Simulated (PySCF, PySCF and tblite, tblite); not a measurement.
# PhCH2CH2F (C8H9F): conformers and averaged spectra, part 2 of 3

PySCF and tblite. Atoms count from 0. The steps go on from the part before.

### Step 9. Couplings, conformer 1: B3LYP/pcJ-1+pcSseg-1

Job settings and geometry (Å):

```
{"job": {"xc": "B3LYP", "basis": {"default": "pcSseg-1", "H": "pcJ-1", "F": "pcJ-1"}, "nuclei": ["H", "F", "P", "Si", "B"], "kind": "j"}, "charge": 0, "multiplicity": 1}
F     -3.783270     0.063146    -0.007739
C     -2.466438     0.311614     0.285999
C     -1.561318    -0.527904    -0.597421
C     -0.111006    -0.271270    -0.293864
C      0.586295     0.752949    -0.945205
C      1.914006     1.030385    -0.625919
C      2.567267     0.286504     0.355577
C      1.884574    -0.736050     1.012507
C      0.556878    -1.009922     0.689964
H     -2.264885     1.386151     0.134347
H     -2.289662     0.079564     1.350664
H     -1.808201    -1.589948    -0.442446
H     -1.784803    -0.293124    -1.649996
H      0.080981     1.337318    -1.719820
H      2.442969     1.830458    -1.149706
H      3.609164     0.500813     0.605463
H      2.390288    -1.327546     1.779752
H      0.028401    -1.816821     1.206188
```

Standard output:

```text
coarse grid: 15360 points
cycle   1  E = -409.9474294772  dE =  1.181e+00  |g| = 5.780e-01  |ddm| = 3.796e+00
cycle   2  E = -409.9146558988  dE =  3.277e-02  |g| = 7.670e-01  |ddm| = 1.191e+00
cycle   3  E = -410.0159804144  dE = -1.013e-01  |g| = 8.735e-02  |ddm| = 6.725e-01
cycle   4  E = -410.0171057459  dE = -1.125e-03  |g| = 4.137e-02  |ddm| = 1.006e-01
cycle   5  E = -410.0174707904  dE = -3.650e-04  |g| = 1.313e-02  |ddm| = 5.024e-02
cycle   6  E = -410.0175120481  dE = -4.126e-05  |g| = 5.114e-03  |ddm| = 1.616e-02
cycle   7  E = -410.0175187237  dE = -6.676e-06  |g| = 4.909e-04  |ddm| = 4.400e-03
final grid: 149616 points
cycle   8  E = -410.0942460229  dE = -7.740e-05  |g| = 7.303e-03  |ddm| = 4.140e-02
cycle   9  E = -410.0942381042  dE =  7.919e-06  |g| = 9.945e-03  |ddm| = 1.396e-02
cycle  10  E = -410.0942577778  dE = -1.967e-05  |g| = 1.149e-03  |ddm| = 8.230e-03
cycle  11  E = -410.0942579935  dE = -2.157e-07  |g| = 2.955e-04  |ddm| = 1.149e-03
cycle  12  E = -410.0942580067  dE = -1.327e-08  |g| = 1.458e-04  |ddm| = 3.342e-04
cycle  13  E = -410.0942580125  dE = -5.766e-09  |g| = 2.939e-05  |ddm| = 1.609e-04
cycle  14  E = -410.0942580127  dE = -2.250e-10  |g| = 4.998e-06  |ddm| = 3.306e-05
converged SCF energy = -410.0942580127

Indirect spin-spin couplings (Hz)
  i      j    bonds     total        FC       PSO       DSO        SD
  0 F    9 H    2     54.132    48.710     9.916    -1.290    -3.205
  0 F   10 H    2     54.133    48.711     9.916    -1.290    -3.204
  0 F   11 H    3      6.661     5.788     1.375    -0.083    -0.418
  0 F   12 H    3      6.708     5.836     1.373    -0.081    -0.420
  0 F   13 H    5      0.242     0.172     0.533    -0.369    -0.093
  0 F   14 H    6      0.329     0.318     0.660    -0.668     0.019
  0 F   16 H    6      0.331     0.320     0.660    -0.668     0.019
  0 F   17 H    5      0.242     0.172     0.535    -0.371    -0.094
  9 H   10 H    2    -10.633   -10.478     1.630    -1.786         -
  9 H   11 H    3     13.799    14.217     2.276    -2.694         -
  9 H   12 H    3      6.181     6.212     0.129    -0.160         -
  9 H   13 H    5      0.239     0.035    -1.119     1.324         -
  9 H   16 H    6     -0.194    -0.059     0.606    -0.741         -
 10 H   11 H    3      6.192     6.223     0.128    -0.159         -
 10 H   12 H    3     13.801    14.219     2.276    -2.694         -
 10 H   14 H    6     -0.194    -0.058     0.605    -0.740         -
 10 H   17 H    5      0.237     0.035    -1.108     1.310         -
 11 H   12 H    2    -12.795   -12.818     1.712    -1.690         -
 11 H   13 H    4     -0.592    -0.398     1.149    -1.343         -
 11 H   14 H    5      0.223     0.423     1.024    -1.223         -
 11 H   15 H    6     -0.558    -0.368     0.867    -1.057         -
 11 H   17 H    4     -0.382    -0.648    -1.490     1.756         -
 12 H   13 H    4     -0.386    -0.651    -1.489     1.754         -
 12 H   15 H    6     -0.563    -0.373     0.866    -1.056         -
 12 H   16 H    5      0.225     0.424     1.023    -1.223         -
 12 H   17 H    4     -0.598    -0.404     1.146    -1.340         -
 13 H   14 H    3      8.502     8.717     0.055    -0.269         -
 13 H   15 H    4      0.765     1.078     1.454    -1.766         -
 13 H   16 H    5      0.371     0.692     1.465    -1.787         -
 13 H   17 H    4      1.537     1.860     1.530    -1.854         -
 14 H   15 H    3      8.304     8.541     0.191    -0.428         -
 14 H   16 H    4      0.893     1.217     1.502    -1.826         -
 14 H   17 H    5      0.371     0.693     1.465    -1.787         -
 15 H   16 H    3      8.309     8.547     0.190    -0.427         -
 15 H   17 H    4      0.764     1.076     1.454    -1.766         -
 16 H   17 H    3      8.501     8.716     0.055    -0.269         -
```

Run time: 91 s. Hardware: 1 thread of Arm Neoverse V1, shared host; peak memory 1.2 GiB.

This run: HOMO -7.03 eV, LUMO -0.56 eV; dipole 1.80 D.

### Step 10. Couplings, conformer 2: B3LYP/pcJ-1+pcSseg-1

Job settings and geometry (Å):

```
{"job": {"xc": "B3LYP", "basis": {"default": "pcSseg-1", "H": "pcJ-1", "F": "pcJ-1"}, "nuclei": ["H", "F", "P", "Si", "B"], "kind": "j"}, "charge": 0, "multiplicity": 1}
F      2.512811     1.304445     0.668226
C      2.474019    -0.069364     0.640458
C      1.585589    -0.560275    -0.485835
C      0.132846    -0.208947    -0.311858
C     -0.813136    -1.193235    -0.006971
C     -2.154951    -0.864735     0.181978
C     -2.570956     0.460129     0.071112
C     -1.636741     1.451029    -0.230346
C     -0.297682     1.119893    -0.420742
H      3.505305    -0.438675     0.504628
H      2.098987    -0.424185     1.615662
H      1.970552    -0.144126    -1.431754
H      1.701604    -1.653884    -0.552001
H     -0.494233    -2.236101     0.079729
H     -2.878752    -1.649523     0.415359
H     -3.621851     0.721015     0.217277
H     -1.954191     2.492909    -0.319373
H      0.432019     1.899947    -0.647207
```

Standard output:

```text
coarse grid: 15360 points
cycle   1  E = -409.9467324089  dE =  1.184e+00  |g| = 5.844e-01  |ddm| = 3.834e+00
cycle   2  E = -409.9070760372  dE =  3.966e-02  |g| = 7.944e-01  |ddm| = 1.180e+00
cycle   3  E = -410.0180278381  dE = -1.110e-01  |g| = 8.761e-02  |ddm| = 6.826e-01
cycle   4  E = -410.0191831605  dE = -1.155e-03  |g| = 3.829e-02  |ddm| = 9.011e-02
cycle   5  E = -410.0194881126  dE = -3.050e-04  |g| = 9.151e-03  |ddm| = 4.052e-02
cycle   6  E = -410.0195015699  dE = -1.346e-05  |g| = 5.838e-03  |ddm| = 1.385e-02
cycle   7  E = -410.0195109225  dE = -9.353e-06  |g| = 3.841e-04  |ddm| = 5.384e-03
final grid: 149616 points
cycle   8  E = -410.0940933654  dE = -7.572e-05  |g| = 7.539e-03  |ddm| = 3.614e-02
cycle   9  E = -410.0940858519  dE =  7.514e-06  |g| = 1.002e-02  |ddm| = 1.411e-02
cycle  10  E = -410.0941058878  dE = -2.004e-05  |g| = 1.093e-03  |ddm| = 7.911e-03
cycle  11  E = -410.0941060847  dE = -1.969e-07  |g| = 2.716e-04  |ddm| = 1.042e-03
cycle  12  E = -410.0941060973  dE = -1.261e-08  |g| = 1.008e-04  |ddm| = 2.768e-04
cycle  13  E = -410.0941060996  dE = -2.340e-09  |g| = 4.075e-05  |ddm| = 1.305e-04
cycle  14  E = -410.0941061001  dE = -4.557e-10  |g| = 5.125e-06  |ddm| = 4.207e-05
converged SCF energy = -410.0941061001

Indirect spin-spin couplings (Hz)
  i      j    bonds     total        FC       PSO       DSO        SD
  0 F    9 H    2     54.374    48.919     9.969    -1.238    -3.276
  0 F   10 H    2     55.563    49.941     9.995    -1.136    -3.237
  0 F   11 H    3     17.885    16.399     1.875     0.007    -0.396
  0 F   12 H    3     46.329    48.020     0.385    -1.932    -0.143
  0 F   14 H    6     -0.411    -0.307     0.696    -0.776    -0.023
  0 F   17 H    5      3.863     4.675    -2.776     1.674     0.290
  9 H   10 H    2    -10.171    -9.966     1.801    -2.007         -
  9 H   11 H    3      4.646     4.709     0.176    -0.239         -
  9 H   12 H    3      2.648     2.655    -0.082     0.075         -
  9 H   15 H    7     -0.254    -0.094     0.787    -0.947         -
 10 H   11 H    3     13.617    14.029     2.295    -2.707         -
 10 H   12 H    3      1.249     1.284     0.266    -0.301         -
 11 H   12 H    2    -16.051   -16.065     1.744    -1.730         -
 11 H   13 H    4     -0.918    -0.760     0.864    -1.022         -
 11 H   14 H    5      0.325     0.513     0.948    -1.136         -
 11 H   15 H    6     -0.920    -0.730     0.856    -1.046         -
 11 H   16 H    5      0.182     0.314     0.653    -0.785         -
 11 H   17 H    4     -0.757    -0.914    -1.078     1.236         -
 12 H   15 H    6     -0.288    -0.094     0.885    -1.079         -
 12 H   17 H    4     -0.268    -0.042     1.323    -1.549         -
 13 H   14 H    3      8.412     8.626     0.061    -0.275         -
 13 H   15 H    4      0.775     1.088     1.457    -1.770         -
 13 H   16 H    5      0.344     0.665     1.466    -1.788         -
 13 H   17 H    4      1.493     1.813     1.506    -1.826         -
 14 H   15 H    3      8.343     8.585     0.187    -0.428         -
 14 H   16 H    4      0.914     1.238     1.495    -1.819         -
 14 H   17 H    5      0.395     0.711     1.434    -1.750         -
 15 H   16 H    3      8.219     8.452     0.179    -0.412         -
 15 H   17 H    4      0.813     1.115     1.411    -1.713         -
 16 H   17 H    3      8.749     8.939    -0.026    -0.164         -
```

Wall time 89 s (1 thread of Arm Neoverse V1, shared host); peak memory 1.2 GiB.

Key values: HOMO -6.85 eV, LUMO -0.41 eV; dipole 1.63 D.

### Step 11. Boltzmann average: properties at WP04/pcSseg-1 in chloroform

Job settings and geometry (Å):

```
{"job": {"study": "conf", "smiles": "FCCc1ccccc1", "search": {"seed": 3851, "n_embed": 90, "ff_keep": 18, "window": 3.0, "nmax": 8, "temps": [220, 260, 298.15, 340, 380], "t_ref": 298.15, "order": 0.001, "geom": true}, "level": {"nmr": {"xc": "WP04", "basis": "pcSseg-1", "solvent": "chloroform"}, "sp": {"xc": "PBE0", "basis": "def2-SVPD", "solvent": "chloroform"}, "j": {"xc": "B3LYP", "basis": {"default": "pcSseg-1", "H": "pcJ-1", "F": "pcJ-1"}, "nuclei": ["H", "F", "P", "Si", "B"], "top": 4}}, "kind": "conf"}, "charge": 0, "multiplicity": 1}
F     -3.783270     0.063146    -0.007739
C     -2.466438     0.311614     0.285999
C     -1.561318    -0.527904    -0.597421
C     -0.111006    -0.271270    -0.293864
C      0.586295     0.752949    -0.945205
C      1.914006     1.030385    -0.625919
C      2.567267     0.286504     0.355577
C      1.884574    -0.736050     1.012507
C      0.556878    -1.009922     0.689964
H     -2.264885     1.386151     0.134347
H     -2.289662     0.079564     1.350664
H     -1.808201    -1.589948    -0.442446
H     -1.784803    -0.293124    -1.649996
H      0.080981     1.337318    -1.719820
H      2.442969     1.830458    -1.149706
H      3.609164     0.500813     0.605463
H      2.390288    -1.327546     1.779752
H      0.028401    -1.816821     1.206188
```

Standard output:

```text
conformer  sym    E(xTB)   E(DFT)   G(298.15 K)  weight  dipole/D
    1     Cs      0.000    0.000    0.000   0.6009    1.999
    2     C1      0.588    0.564    0.243   0.3991    2.084

mean shielding (ppm) by class
class atoms           220 K      260 K   298.15 K      340 K      380 K
  0 F  0            406.441    406.916    407.268    407.574     407.81
  1 C  1             83.958      83.99     84.013     84.033     84.048
  2 C  2            132.456    132.464     132.47    132.475    132.479
  3 C  3             29.503     29.321     29.186     29.069     28.978
  4 C  4,8           37.119      37.13     37.138     37.145      37.15
  5 C  5,7           38.828     38.854     38.872     38.889     38.901
  6 C  6             40.217     40.237     40.252     40.265     40.275
  7 H  9,10          27.219     27.209     27.201     27.195      27.19
  8 H  11,12         28.683      28.69     28.695     28.699     28.703
  9 H  13,17         24.349     24.347     24.346     24.344     24.344
 10 H  14,16          24.31     24.312     24.313     24.314     24.315
 11 H  15            24.363     24.364     24.364     24.364     24.365
```

The search (ETKDG and KDG, MMFF94s, GFN2-xTB) embedded 90 structures, kept 2 distinct ones after the force field and 2 after xTB; 2 were carried on (window 3.0 kcal/mol at the search's own energies). Energies: PBE0/def2-SVPD in chloroform with D3(BJ).

Conformer by conformer (298 K):

```csv
no.,group,mirror pair,ΔE xTB,ΔE DFT,ΔG,weight (%),μ (D),F0–C1–C2–C3 (°),C1–C2–C3–C4 (°),"A, B, C (GHz)"
1,Cs,no,0.00,0.00,0.00,60.1,2.00,180,-88,"4.44, 0.83, 0.75"
2,C1,yes,0.59,0.56,0.24,39.9,2.08,-66,-109,"3.56, 1.06, 0.88"
```

Energies in kcal/mol. ΔG holds xTB vibrations and rotation, symmetry numbers and mirror pairs.

Weights (%) by temperature:

| no. | 220 K | 260 K | 298 K | 340 K | 380 K |
| --- | --- | --- | --- | --- | --- |
| 1 | 68.0 | 63.5 | 60.1 | 57.1 | 54.9 |
| 2 | 32.0 | 36.5 | 39.9 | 42.9 | 45.1 |

How the weights hang on the way they are made:

```
                                  scheme    1    2  mean μ (D)
                         DFT free energy   60   40        2.03
            DFT energy, symmetry counted   56   44        2.04
                        DFT energy alone   72   28        2.02
            xTB energy, symmetry counted   57   43        2.04
                         xTB free energy   61   39        2.03
                   lowest conformer only  100    0        2.00
                           equal weights   50   50        2.04
conformers found from three starts alone    0  100        2.08
```

Shifts against references run at the same level (13C TMS 173.1, 1H TMS 31.55, 19F CFCl3 180.0 ppm of shielding), by class of atoms, at 298 K:

```
   atoms                                 environment   no. 1   no. 2  average  measured
      C3                 substituted aromatic carbon   142.3   146.3    143.9         –
  C4, C8                                 aromatic CH   136.1   135.8    136.0         –
  C5, C7                                 aromatic CH   134.5   133.9    134.2         –
      C6                                 aromatic CH   133.0   132.6    132.9         –
      C1                         sp3 CH2 bonded to F    89.4    88.7     89.1         –
      C2                 sp3 CH2 on an aromatic ring    40.7    40.5     40.6         –
H14, H16                  hydrogen on an aromatic CH    7.25    7.21     7.23         –
H13, H17                  hydrogen on an aromatic CH    7.18    7.23     7.20         –
     H15                  hydrogen on an aromatic CH    7.19    7.18     7.18         –
 H9, H10          hydrogen on an sp3 CH2 bonded to F    4.26    4.48     4.35         –
H11, H12  hydrogen on an sp3 CH2 on an aromatic ring    2.91    2.76     2.85         –
      F0                   fluorine on an sp3 carbon  -223.2  -233.6   -227.3    -216.0
```

Measured: G. Saielli, R. Bini, A. Bagno, Computational 19F NMR. 2. Organic compounds, RSC Adv. 2014, ESI (exp. from Berger-Braun-Kalinowski 1994 and Everett 1995).

Couplings (Hz, B3LYP/pcJ-1+pcSseg-1; one pair named for each class, the eight largest averages at most for each number of bonds), from conformers that hold 100 % of the weight:

```csv
pair,bonds,no. 1,no. 2,average
F0–H9,2,54.1,55.0,54.5
H11–H12,2,-12.8,-16.1,-14.1
H9–H10,2,-10.6,-10.2,-10.4
F0–H11,3,6.7,32.1,16.8
H9–H11,3,13.8,3.0,9.5
H13–H14,3,8.5,8.6,8.5
H14–H15,3,8.3,8.3,8.3
H9–H12,3,6.2,8.1,7.0
H13–H17,4,1.5,1.5,1.5
H14–H16,4,0.9,0.9,0.9
H13–H15,4,0.8,0.8,0.8
```

Effective distances for nuclear Overhauser effects, ⟨r⁻⁶⟩^(−1/6) as a mean over all pairs of two classes, so longer than the nearest pair where a class holds remote atoms (Å): H14···H15 2.49; H9···H11 2.63; H11···H13 2.74; H13···H14 2.78; H9···H13 3.43.

### Step 12. Shieldings, conformer 1: OPBE/pcSseg-1

Job settings and geometry (Å):

```
{"job": {"xc": "OPBE", "basis": "pcSseg-1", "kind": "nmr", "pop": false}, "charge": 0, "multiplicity": 1}
F     -3.783270     0.063146    -0.007739
C     -2.466438     0.311614     0.285999
C     -1.561318    -0.527904    -0.597421
C     -0.111006    -0.271270    -0.293864
C      0.586295     0.752949    -0.945205
C      1.914006     1.030385    -0.625919
C      2.567267     0.286504     0.355577
C      1.884574    -0.736050     1.012507
C      0.556878    -1.009922     0.689964
H     -2.264885     1.386151     0.134347
H     -2.289662     0.079564     1.350664
H     -1.808201    -1.589948    -0.442446
H     -1.784803    -0.293124    -1.649996
H      0.080981     1.337318    -1.719820
H      2.442969     1.830458    -1.149706
H      3.609164     0.500813     0.605463
H      2.390288    -1.327546     1.779752
H      0.028401    -1.816821     1.206188
```

Standard output:

```text
coarse grid: 15360 points
cycle   1  E = -409.7546505802  dE =  9.796e-01  |g| = 6.199e-01  |ddm| = 4.056e+00
cycle   2  E = -409.6701794590  dE =  8.447e-02  |g| = 9.273e-01  |ddm| = 1.544e+00
cycle   3  E = -409.8407598863  dE = -1.706e-01  |g| = 1.111e-01  |ddm| = 9.827e-01
cycle   4  E = -409.8427705953  dE = -2.011e-03  |g| = 5.203e-02  |ddm| = 1.386e-01
cycle   5  E = -409.8433067342  dE = -5.361e-04  |g| = 2.249e-02  |ddm| = 7.264e-02
cycle   6  E = -409.8434437164  dE = -1.370e-04  |g| = 6.135e-03  |ddm| = 2.699e-02
cycle   7  E = -409.8434535492  dE = -9.833e-06  |g| = 1.144e-03  |ddm| = 6.408e-03
final grid: 149616 points
cycle   8  E = -409.8772977412  dE = -2.186e-04  |g| = 1.554e-02  |ddm| = 8.721e-02
cycle   9  E = -409.8772561369  dE =  4.160e-05  |g| = 2.150e-02  |ddm| = 3.716e-02
cycle  10  E = -409.8773440970  dE = -8.796e-05  |g| = 2.117e-03  |ddm| = 2.157e-02
cycle  11  E = -409.8773449744  dE = -8.775e-07  |g| = 5.392e-04  |ddm| = 2.044e-03
cycle  12  E = -409.8773450321  dE = -5.766e-08  |g| = 1.918e-04  |ddm| = 6.541e-04
cycle  13  E = -409.8773450394  dE = -7.333e-09  |g| = 1.107e-04  |ddm| = 3.007e-04
cycle  14  E = -409.8773450430  dE = -3.584e-09  |g| = 1.281e-05  |ddm| = 1.206e-04
cycle  15  E = -409.8773450430  dE = -2.080e-11  |g| = 9.130e-06  |ddm| = 1.661e-05
converged SCF energy = -409.8773450430

GIAO shielding tensors (ppm)
atom      isotropic    diamagn.    paramagn.     s11        s22        s33       span
  0 F      388.906     465.611     -76.705    356.842    374.901    434.975     78.133
  1 C       99.918     247.543    -147.625     64.494     75.527    159.733     95.240
  2 C      144.393     245.199    -100.806    128.857    135.600    168.722     39.865
  3 C       53.466     261.203    -207.737    -40.417     26.313    174.504    214.921
  4 C       57.850     249.523    -191.673    -40.495     50.685    163.360    203.855
  5 C       58.902     251.834    -192.932    -42.650     45.976    173.380    216.030
  6 C       60.587     251.593    -191.006    -40.061     45.920    175.903    215.964
  7 C       58.900     251.838    -192.938    -42.653     45.978    173.375    216.028
  8 C       57.854     249.504    -191.650    -40.477     50.709    163.329    203.806
  9 H       26.935      29.644      -2.709     22.669     28.149     29.986      7.317
 10 H       26.932      29.635      -2.703     22.672     28.151     29.973      7.300
 11 H       28.313      30.125      -1.812     24.627     28.090     32.222      7.595
 12 H       28.310      30.119      -1.809     24.630     28.082     32.218      7.589
 13 H       23.929      32.927      -8.998     20.381     22.930     28.476      8.095
 14 H       23.797      30.113      -6.315     20.543     24.214     26.635      6.092
 15 H       23.881      29.474      -5.593     20.773     24.552     26.319      5.546
 16 H       23.797      30.111      -6.313     20.542     24.215     26.635      6.093
 17 H       23.929      32.925      -8.996     20.383     22.936     28.469      8.087
```

Run time: 44 s. Hardware: 1 thread of Arm Neoverse V1, shared host; peak memory 0.9 GiB.

In short: HOMO -6.24 eV, LUMO -1.21 eV; dipole 1.56 D.

### Step 13. Single-point energy, conformer 1: HF/pcseg-1

The job, as its differences from that of step 12:

```diff
@@ -1,2 +1,2 @@
-{"job": {"xc": "OPBE", "basis": "pcSseg-1", "kind": "nmr", "pop": false}, "charge": 0, "multiplicity": 1}
+{"job": {"xc": "HF", "basis": "pcseg-1", "kind": "sp"}, "charge": 0, "multiplicity": 1}
 F     -3.783270     0.063146    -0.007739
```

Standard output:

```text
final grid: 149616 points
cycle   1  E = -407.3795245331  dE =  2.328e+00  |g| = 6.426e-01  |ddm| = 4.280e+00
cycle   2  E = -407.4882545715  dE = -1.087e-01  |g| = 3.072e-01  |ddm| = 9.707e-01
cycle   3  E = -407.5065616735  dE = -1.831e-02  |g| = 8.997e-02  |ddm| = 3.249e-01
cycle   4  E = -407.5087640216  dE = -2.202e-03  |g| = 1.798e-02  |ddm| = 1.514e-01
cycle   5  E = -407.5088507472  dE = -8.673e-05  |g| = 4.398e-03  |ddm| = 2.597e-02
cycle   6  E = -407.5088573152  dE = -6.568e-06  |g| = 1.604e-03  |ddm| = 6.790e-03
cycle   7  E = -407.5088583001  dE = -9.850e-07  |g| = 4.952e-04  |ddm| = 2.707e-03
cycle   8  E = -407.5088584145  dE = -1.144e-07  |g| = 1.398e-04  |ddm| = 8.976e-04
cycle   9  E = -407.5088584349  dE = -2.040e-08  |g| = 5.537e-05  |ddm| = 4.080e-04
cycle  10  E = -407.5088584390  dE = -4.026e-09  |g| = 2.645e-05  |ddm| = 1.651e-04
cycle  11  E = -407.5088584401  dE = -1.142e-09  |g| = 1.008e-05  |ddm| = 1.099e-04
cycle  12  E = -407.5088584402  dE = -1.244e-10  |g| = 3.062e-06  |ddm| = 3.941e-05
converged SCF energy = -407.5088584402
```

Wall time 3.9 s (1 thread of Arm Neoverse V1, shared host); peak memory 0.54 GiB.

This run: HOMO -9.25 eV, LUMO 3.14 eV; dipole 2.13 D.

(Continued in part 3 of 3.)
